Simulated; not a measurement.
# AlGaN2: pulling the crystal apart, part 2 of 2

Aim: for AlGaN2, open the crystal across a (0 0 1) plane.

DFT LDA, scalar-relativistic, plane waves, PAW. Earlier steps stand in the parts before.

## (11) Point d = 1.50 Å

input.yaml reads:

```yaml
crystal:
  lattice:
    - [-3.1408770487, 0.0, 0.0]
    - [0.0, -3.1408770487, 0.0]
    - [0.0, 0.0, 10.34767588]
  atoms:
    - { symbol: Al, position: [0.5, 0.5, 0.6972422967] }
    - { symbol: Al, position: [0.5, 0.5, 0.2697223404] }
    - { symbol: Ga, position: [0.0, 0.0, 0.4834823186] }
    - { symbol: Ga, position: [0.0, 0.0, 0.0559623623] }
    - { symbol: "N", position: [0.5, 0.0, 0.7991052579] }
    - { symbol: "N", position: [0.5, 0.0, 0.3715853016] }
    - { symbol: "N", position: [0.0, 0.5, 0.5953793356] }
    - { symbol: "N", position: [0.0, 0.5, 0.1678593793] }
basis:
  ecutwfc: 420
kpoints:
  mp_grid: { grid: [7, 7, 3] }
hamiltonian:
  xc: lda
scf:
  occupations: { method: gaussian, width: 0.05 }
output:
  forces: true
  stress: true
  eigenvalues: true
```

Run with:

```bash
> dft run input.yaml --threads 2 --pin off --max-ram 5120MiB --backend cpu --events-out ev --progress --plain --runs-dir out
```

The program printed (excerpt; [...] marks lines left out):

```text
[...]
SCF converged after 13 iterations
Free energy (F): -9938.741111 eV
[...]
E sigma→0 (E₀):  -9938.737851 eV
Entropy (-TS):   -0.006520 eV (-0.815 meV/atom)
Fermi energy:    7.387576 eV
[...]
--- Forces (eV/Å), atoms counted from 1 ---
  atom   1  Al     0.00000000     0.00000000     2.00928402
  atom   2  Al     0.00000000     0.00000000     0.68331340
  atom   3  Ga     0.00000000     0.00000000     0.68353227
  atom   4  Ga     0.00000000     0.00000000    -1.27444824
  atom   5  N      0.00000000     0.00000000     0.34802490
  atom   6  N      0.00000000     0.00000000    -0.54384301
  atom   7  N      0.00000000     0.00000000    -1.10930113
  atom   8  N      0.00000000     0.00000000    -0.79652734
[...]
--- Stress (GPa, compression-positive) ---
       -6.086732       0.000000       0.000000
        0.000000      -2.749828       0.000000
        0.000000       0.000000     -13.217193
  P = ⅓ Tr σ = -7.3513 GPa (-73.513 kbar)
--- Band table (eV; the first three rows and the last of 32) ---
[...]
```

Run time: 6.5 s. Hardware: 2 threads of Arm Neoverse V2, shared host; peak memory 0.36 GiB.

## (12) d = 4.50 Å

input.yaml reads:

```yaml
crystal:
  lattice:
    - [-3.1408770487, 0.0, 0.0]
    - [0.0, -3.1408770487, 0.0]
    - [0.0, 0.0, 13.34767588]
  atoms:
    - { symbol: Al, position: [0.5, 0.5, 0.5405313525] }
    - { symbol: Al, position: [0.5, 0.5, 0.2091000247] }
    - { symbol: Ga, position: [0.0, 0.0, 0.3748156886] }
    - { symbol: Ga, position: [0.0, 0.0, 0.0433843608] }
    - { symbol: "N", position: [0.5, 0.0, 0.6194997749] }
    - { symbol: "N", position: [0.5, 0.0, 0.2880684471] }
    - { symbol: "N", position: [0.0, 0.5, 0.4615629302] }
    - { symbol: "N", position: [0.0, 0.5, 0.1301316024] }
basis:
  ecutwfc: 420
kpoints:
  mp_grid: { grid: [7, 7, 3] }
hamiltonian:
  xc: lda
scf:
  occupations: { method: gaussian, width: 0.05 }
output:
  forces: true
  stress: true
  eigenvalues: true
  write_density: true
  write_potential: true
  elf: true
  volumetric_format: npy
```

Run with:

```bash
> dft run input.yaml --threads 2 --pin off --max-ram 5120MiB --backend cpu --events-out ev --progress --plain --runs-dir out
```

The program printed (excerpt; [...] marks lines left out):

```text
[...]
SCF converged after 15 iterations
Free energy (F): -9937.564487 eV
[...]
E sigma→0 (E₀):  -9937.561584 eV
Entropy (-TS):   -0.005807 eV (-0.726 meV/atom)
Fermi energy:    3.609705 eV
[...]
--- Forces (eV/Å), atoms counted from 1 ---
  atom   1  Al     0.00000000     0.00000000     1.90748037
  atom   2  Al     0.00000000     0.00000000     0.63157730
  atom   3  Ga     0.00000000     0.00000000     0.53626437
  atom   4  Ga    -0.00000000     0.00000000    -0.31920078
  atom   5  N     -0.00000000     0.00000000    -1.70754764
  atom   6  N     -0.00000000     0.00000000    -0.31985793
  atom   7  N     -0.00000000     0.00000000    -0.88454973
  atom   8  N      0.00000000     0.00000000     0.15593303
[...]
--- Stress (GPa, compression-positive) ---
       -6.247019       0.000000      -0.000000
        0.000000      -2.030181       0.000000
       -0.000000       0.000000      -3.507163
  P = ⅓ Tr σ = -3.9281 GPa (-39.281 kbar)
--- Band table (eV; the first three rows and the last of 32) ---
[...]
```

It took 12 s on 2 threads of Arm Neoverse V2, shared host; peak memory 0.41 GiB.

Density in a lattice plane of the grid's cell (edges 3.14 and 13.35 Å, at 0.000 of the third edge), which holds Ga and N.

Ten even steps from ' ' (0.00 e/Å³) to '@' (44.65 e/Å³):
```
            
            
            
            
            
            
            
            
            
            
            
--          
==          
            
            
            
            
            
@@          
            
```
Columns run along the first of these edges and rows up along the second, over one cell in 6 and 20 even steps from the bottom left corner. Atoms in the plane (fractional): Ga at (0.00, 0.37), Ga at (0.00, 0.04), N at (0.50, 0.62), N at (0.50, 0.29).

ELF in the same plane.

Values, 12 rows by 6 columns:
```
0.76 0.74 0.58 0.40 0.58 0.74
0.01 0.00 0.00 0.00 0.00 0.00
0.01 0.05 0.20 0.29 0.20 0.05
0.11 0.44 0.81 0.87 0.81 0.44
0.06 0.28 0.67 0.73 0.67 0.28
0.05 0.05 0.12 0.24 0.12 0.05
0.13 0.22 0.15 0.08 0.15 0.22
0.10 0.23 0.73 0.77 0.73 0.23
0.06 0.35 0.75 0.74 0.75 0.35
0.06 0.05 0.08 0.15 0.08 0.05
0.11 0.21 0.18 0.13 0.18 0.21
0.17 0.29 0.44 0.60 0.44 0.29
```
Columns run along the first of these edges and rows up along the second, over one cell in 6 and 12 even steps from the bottom left corner. Atoms in the plane (fractional): Ga at (0.00, 0.37), Ga at (0.00, 0.04), N at (0.50, 0.62), N at (0.50, 0.29).

Both are smooth fields of the valence electrons: close to the nuclei they are not physical.

Outside the cores ELF peaks at 0.92 on the N–Al line, 0.7 Å from N; 0.89 beside N, off the lines to its neighbours, 0.7 Å from N; 0.83 in the shell around N, 0.7 Å from N.

## (13) At d = 0.75 Å

input.yaml reads:

```yaml
crystal:
  lattice:
    - [-3.1408770487, 0.0, 0.0]
    - [0.0, -3.1408770487, 0.0]
    - [0.0, 0.0, 9.59767588]
  atoms:
    - { symbol: Al, position: [0.5, 0.5, 0.7517275418] }
    - { symbol: Al, position: [0.5, 0.5, 0.290799501] }
    - { symbol: Ga, position: [0.0, 0.0, 0.5212635214] }
    - { symbol: Ga, position: [0.0, 0.0, 0.0603354805] }
    - { symbol: "N", position: [0.5, 0.0, 0.8615504739] }
    - { symbol: "N", position: [0.5, 0.0, 0.400622433] }
    - { symbol: "N", position: [0.0, 0.5, 0.6419046097] }
    - { symbol: "N", position: [0.0, 0.5, 0.1809765689] }
basis:
  ecutwfc: 420
kpoints:
  mp_grid: { grid: [7, 7, 3] }
hamiltonian:
  xc: lda
scf:
  occupations: { method: gaussian, width: 0.05 }
output:
  forces: true
  stress: true
  eigenvalues: true
  write_density: true
  write_potential: true
  elf: true
  volumetric_format: npy
```

Run with:

```bash
> dft run input.yaml --threads 2 --pin off --max-ram 5120MiB --backend cpu --events-out ev --progress --plain --runs-dir out
```

The program printed (excerpt; [...] marks lines left out):

```text
Warning: RAYON_NUM_THREADS=2 ignored (pool sized by the plan → 2); use --threads N
[...]
[... 5 set-up lines as earlier in the session ...]
[...]
Crystal: 8 atoms, lattice volume = 94.682 Å³
Basis set: ecut = 420 eV, 1841 PW (Γ)
Bands: 34, of which v1, the nominal top of the filled ones, is band 26 counted from 1 (25 counted from 0)
[... 2 set-up lines as earlier in the session ...]
k-points: 32 of 147 (time reversal used)
[...]
SCF converged after 9 iterations
Free energy (F): -9941.202148 eV
[...]
E sigma→0 (E₀):  -9941.201536 eV
Entropy (-TS):   -0.001224 eV (-0.153 meV/atom)
Fermi energy:    8.960692 eV
[...]
--- Forces (eV/Å), atoms counted from 1 ---
  atom   1  Al     0.00000000     0.00000000     2.14201341
  atom   2  Al     0.00000000     0.00000000     0.73412830
  atom   3  Ga     0.00000000     0.00000000     0.65277242
  atom   4  Ga     0.00000000     0.00000000    -3.86464937
  atom   5  N      0.00000000     0.00000000     2.82899705
  atom   6  N      0.00000000     0.00000000    -0.56445664
  atom   7  N      0.00000000     0.00000000    -1.08340838
  atom   8  N      0.00000000     0.00000000    -0.84538933
[...]
--- Stress (GPa, compression-positive) ---
       -4.706404       0.000000       0.000000
        0.000000      -5.477189       0.000000
        0.000000       0.000000     -20.882911
  P = ⅓ Tr σ = -10.3555 GPa (-103.555 kbar)
--- Band table (eV; the first three rows and the last of 32) ---
[...]
```

Run time: 6.6 s. Hardware: 2 threads of Arm Neoverse V2, shared host; peak memory 0.37 GiB.

Density in a lattice plane of the grid's cell (edges 3.14 and 9.60 Å, at 0.000 of the third edge), which holds Ga and N.

Ten even steps from ' ' (0.05 e/Å³) to '@' (42.92 e/Å³):
```
                
                
                
                
                
                
                
                
++..          ..
##..          ..
                
                
                
                
                
                
                
::              
@@..          ..
                
```
Columns run along the first of these edges and rows up along the second, over one cell in 8 and 20 even steps from the bottom left corner. Atoms in the plane (fractional): Ga at (0.00, 0.52), Ga at (0.00, 0.06), N at (0.50, 0.86), N at (0.50, 0.40).

ELF in the same plane.

Values, 12 rows by 6 columns:
```
0.21 0.50 0.80 0.68 0.80 0.50
0.05 0.49 0.77 0.29 0.77 0.49
0.02 0.08 0.38 0.55 0.38 0.08
0.11 0.09 0.06 0.06 0.06 0.09
0.14 0.23 0.15 0.07 0.15 0.23
0.05 0.11 0.39 0.66 0.39 0.11
0.18 0.46 0.76 0.09 0.76 0.46
0.04 0.29 0.73 0.82 0.73 0.29
0.03 0.04 0.13 0.28 0.13 0.04
0.18 0.17 0.11 0.06 0.11 0.17
0.01 0.13 0.21 0.16 0.21 0.13
0.13 0.21 0.33 0.45 0.33 0.21
```
Columns run along the first of these edges and rows up along the second, over one cell in 6 and 12 even steps from the bottom left corner. Atoms in the plane (fractional): Ga at (0.00, 0.52), Ga at (0.00, 0.06), N at (0.50, 0.86), N at (0.50, 0.40).

Both are smooth fields of the valence electrons: close to the nuclei they are not physical.

The highest ELF values outside the cores: 0.90 on the N–Al line, 0.7 Å from N; 0.84 in the shell around N, 0.7 Å from N.

## (14) At d = -0.15 Å

input.yaml reads:

```yaml
crystal:
  lattice:
    - [-3.1408770487, 0.0, 0.0]
    - [0.0, -3.1408770487, 0.0]
    - [0.0, 0.0, 8.69767588]
  atoms:
    - { symbol: Al, position: [0.5, 0.5, 0.8295132396] }
    - { symbol: Al, position: [0.5, 0.5, 0.3208902464] }
    - { symbol: Ga, position: [0.0, 0.0, 0.575201743] }
    - { symbol: Ga, position: [0.0, 0.0, 0.0665787498] }
    - { symbol: "N", position: [0.5, 0.0, 0.9507002005] }
    - { symbol: "N", position: [0.5, 0.0, 0.4420772072] }
    - { symbol: "N", position: [0.0, 0.5, 0.7083262788] }
    - { symbol: "N", position: [0.0, 0.5, 0.1997032856] }
basis:
  ecutwfc: 420
kpoints:
  mp_grid: { grid: [7, 7, 3] }
hamiltonian:
  xc: lda
scf:
  occupations: { method: gaussian, width: 0.05 }
output:
  forces: true
  stress: true
  eigenvalues: true
```

Run with:

```bash
> dft run input.yaml --threads 2 --pin off --max-ram 5120MiB --backend cpu --events-out ev --progress --plain --runs-dir out
```

The program printed (excerpt; [...] marks lines left out):

```text
Warning: RAYON_NUM_THREADS=2 ignored (pool sized by the plan → 2); use --threads N
[...]
[... 5 set-up lines as earlier in the session ...]
[...]
Crystal: 8 atoms, lattice volume = 85.804 Å³
Basis set: ecut = 420 eV, 1685 PW (Γ)
Bands: 34, of which v1, the nominal top of the filled ones, is band 26 counted from 1 (25 counted from 0)
[... 1 set-up line as earlier in the session ...]
Space group: Pmm2 (ITA 25), of the structure as read, at distance tolerance 4.4e-5 Å
k-points: 32 of 147 (time reversal used)
[...]
SCF iter   1: F=—  HF=-9943.686833 eV  |F-HF|=—  |Δ(HF+E_count)|=         —  Δρ=1.12e-2  dr2=1.08e-1  ethr=1.77e-3  ⟨swp⟩=6.6  Hψ=4825  notcnv=0  defer=3
[...]
SCF iter   7: F=-9943.653936 eV  HF=-9943.653936 eV  |F-HF|=2.62e-8  |Δ(HF+E_count)|=   5.48e-8  Δρ=4.21e-6  dr2=1.44e-8  ethr=1.92e-10  ⟨swp⟩=8.4  Hψ=4542  notcnv=0
[...]
SCF converged after 7 iterations
Free energy (F): -9943.653936 eV
[...]
E sigma→0 (E₀):  -9943.653936 eV
Fermi energy:    9.825363 eV
[...]
--- Forces (eV/Å), atoms counted from 1 ---
  atom   1  Al     0.00000000     0.00000000    -0.46721338
  atom   2  Al     0.00000000     0.00000000    -0.18337243
  atom   3  Ga     0.00000000     0.00000000    -0.17132499
  atom   4  Ga     0.00000000     0.00000000     1.89833141
  atom   5  N      0.00000000     0.00000000    -1.54746746
  atom   6  N      0.00000000     0.00000000     0.39284336
  atom   7  N      0.00000000     0.00000000     0.01664214
  atom   8  N      0.00000000     0.00000000     0.06155609
[...]
--- Stress (GPa, compression-positive) ---
       -0.182063       0.000000       0.000000
        0.000000      -3.520457       0.000000
        0.000000       0.000000      -0.370233
  P = ⅓ Tr σ = -1.3576 GPa (-13.576 kbar)
--- Band table (eV; the first three rows and the last of 32) ---
[...]
```

Run time: 3.9 s. Hardware: 2 threads of Arm Neoverse V2, shared host; peak memory 0.34 GiB.

## (15) The scan collected

The scan, with free energies counted from the undisturbed cell:

```tsv
d (Å)	energy (J/m²)	traction (GPa)	gap on the mesh (eV)
-0.30	0.83	-63.9	2.74
-0.15	0.15	-27.1	2.88
0.00	0.00	6.6	2.86
0.25	0.74	49.0	2.10
0.50	2.28	71.0	0.76
0.75	4.13	74.4	0.00
1.00	5.82	60.6	0.00
1.50	8.13	31.5	0.00
2.00	9.16	13.6	0.00
3.00	9.86	2.8	0.00
4.50	10.04	0.5	0.02
6.00	10.08	0.2	0.01
```

Where the gap reads zero, the mesh chosen for the insulator is on the coarse side.

## (16) Summary of results

The summary covers parts 1 to 2.

```
                quantity                   value
    energy at d = 6.00 Å              10.08 J/m²
largest traction sampled  74.4 GPa at d = 0.75 Å
```

At the widest gap the traction has died away, so 10.08 J/m² is the unrelaxed work of separation, the sum of the two faces' energies. The traction peaks at 74.4 GPa near 0.75 Å, an estimate of the ideal strength of rigid blocks on this coarse sampling. The gap on the mesh, 2.86 eV at the start, reads zero at d = 0.75. Spin polarisation is off in the runs that give these values; a magnetic solution could lie lower. The cell holds empty space of several Å, a single layer or slab in vacuum, so volume, pressure and the long edge depend on that space.
